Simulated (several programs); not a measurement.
**Many methods on one cell: CdTe (P6_3mc)**

A 4-atom cell of CdTe (P6_3mc) from a materials database, relaxed with r2SCAN in the unnamed code, was computed with several methods. It is hexagonal, P6_3mc (No. 186); conventional cell a = 4.634 Å, c = 7.596 Å, 35.32 Å³ an atom. Cd has 4 Te at 2.84 Å; Te has 4 Cd at 2.84 Å. Spin-unpolarised throughout; all numbers are computed.

Space group P6_3mc (No. 186). a = 4.634 Å, b = 4.634 Å, c = 7.596 Å, α = 90.00°, β = 90.00°, γ = 120.00°

| atom | site | symmetry | x | y | z |
| --- | --- | --- | --- | --- | --- |
| Cd | 2b | 3m. | 0.3333 | 0.6667 | 0.0003 |
| Te | 2b | 3m. | 0.3333 | 0.6667 | 0.3747 |

Gaps and times are for a single point on this cell; volume and bulk modulus come from each method's own relaxation or energy curve at fixed shape, which is too stiff where a cell has free coordinates or axes. Times are rough, from shared hosts (Arm Neoverse N1; Arm Neoverse V2; Intel Xeon 6975P-C), and each method has its own mesh and cell size. A dagger marks a closed or tiny gap in a crystal that DFT finds insulating: a failure of the method or a wrong SCF state. A double dagger marks a value from a curve with shape and coordinates held. PM6 (MOPAC), PM7 (MOPAC), GFN1-xTB (tblite), GFN2-xTB (tblite) treat a cluster of cells at its zone centre, which samples few k points: where these miss a band edge, the gap comes out too large for that reason alone. Gaps from k meshes are read at a limited set of points (mesh, symmetry points, PBE's band edges), so each method's own least gap may be somewhat smaller. Force fields have no electrons; where one was fitted to this phase, its volume and modulus reflect the fit. xTB and the PM methods were fitted mostly to molecules, and can miss a solid's gap by electronvolts. Minimal bases can be far off for gaps. Times of the plane-wave ladder aren't listed, since it ran on unlike processors and cards. GLLB-SC's gap includes the derivative discontinuity. G0W0 is at finite bands, cutoff and mesh. d marks a direct gap, i an indirect one (no mark: not told apart), a dash a value that wasn't computed or didn't pass its checks.

```
                               method              kind  gap (eV)  own volume (Å³/atom)  bulk modulus (GPa)  atoms computed  processor time
                               PBEsol         semilocal         –                 34.19                   –               4               –
             CdTeZnSeHgS0.sw (LAMMPS)       force field         –                 33.98                 43‡               4               –
              CdTe.bop.table (LAMMPS)       force field         –                 39.81                 37‡               4               –
            CdTeSe.bop.table (LAMMPS)       force field         –                 34.09                 37‡               4               –
                          PM6 (MOPAC)    semi-empirical      8.09                     –                   –         cluster               –
                          PM7 (MOPAC)    semi-empirical      5.65                32.16‡                148‡         cluster               –
                    GFN1-xTB (tblite)     tight binding     0.00†                37.12‡                 42‡         cluster               –
 light PBE (260 eV and a coarse mesh)  light plane-wave    0.66 d                     –                   –               4           2.6 s
                    GFN2-xTB (tblite)     tight binding      2.29                37.72‡                 31‡         cluster               –
                       PBE/SZV (CP2K)       small basis    1.03 d                37.99‡                 36‡               4               –
                                  PBE         semilocal    0.70 d                 36.30                 35‡               4               –
               PBE/single zeta (GPAW)       small basis    0.77 d                     –                   –               4               –
                      PBE/DZVP (CP2K)       small basis    0.75 d                36.86‡                 35‡               4               –
                               r2SCAN         semilocal    1.21 d                 35.32                 40‡               4               –
                                  LDA         semilocal    0.44 d                     –                   –               4               –
                       GLLB-SC (GPAW)   model potential      1.38                     –                   –               4               –
                              PBE+SOC         semilocal    0.43 d                     –                   –               4               –
                                HSE06            hybrid    1.55 d                     –                   –               4               –
                                 PBE0            hybrid    2.14 d                     –                   –               4               –
G0W0@r2SCAN (140 eV screening cutoff)         many-body      1.65                     –                   –               4               –
```

Against HSE06 (1.55 eV) and with closed or daggered gaps left aside, the nearest gap at the points sampled is that of G0W0@r2SCAN (140 eV screening cutoff) (+0.10 eV) and the farthest that of PM6 (MOPAC) (+6.54 eV). HSE06 is only a yardstick of convenience, and nearness to it can be luck.

Volumes against r2SCAN's: PBEsol -3.2 %, CdTeZnSeHgS0.sw (LAMMPS) -3.8 %, CdTe.bop.table (LAMMPS) +12.7 %, CdTeSe.bop.table (LAMMPS) -3.5 %, PBE +2.8 %.

Only the rows marked +SOC include spin-orbit coupling.
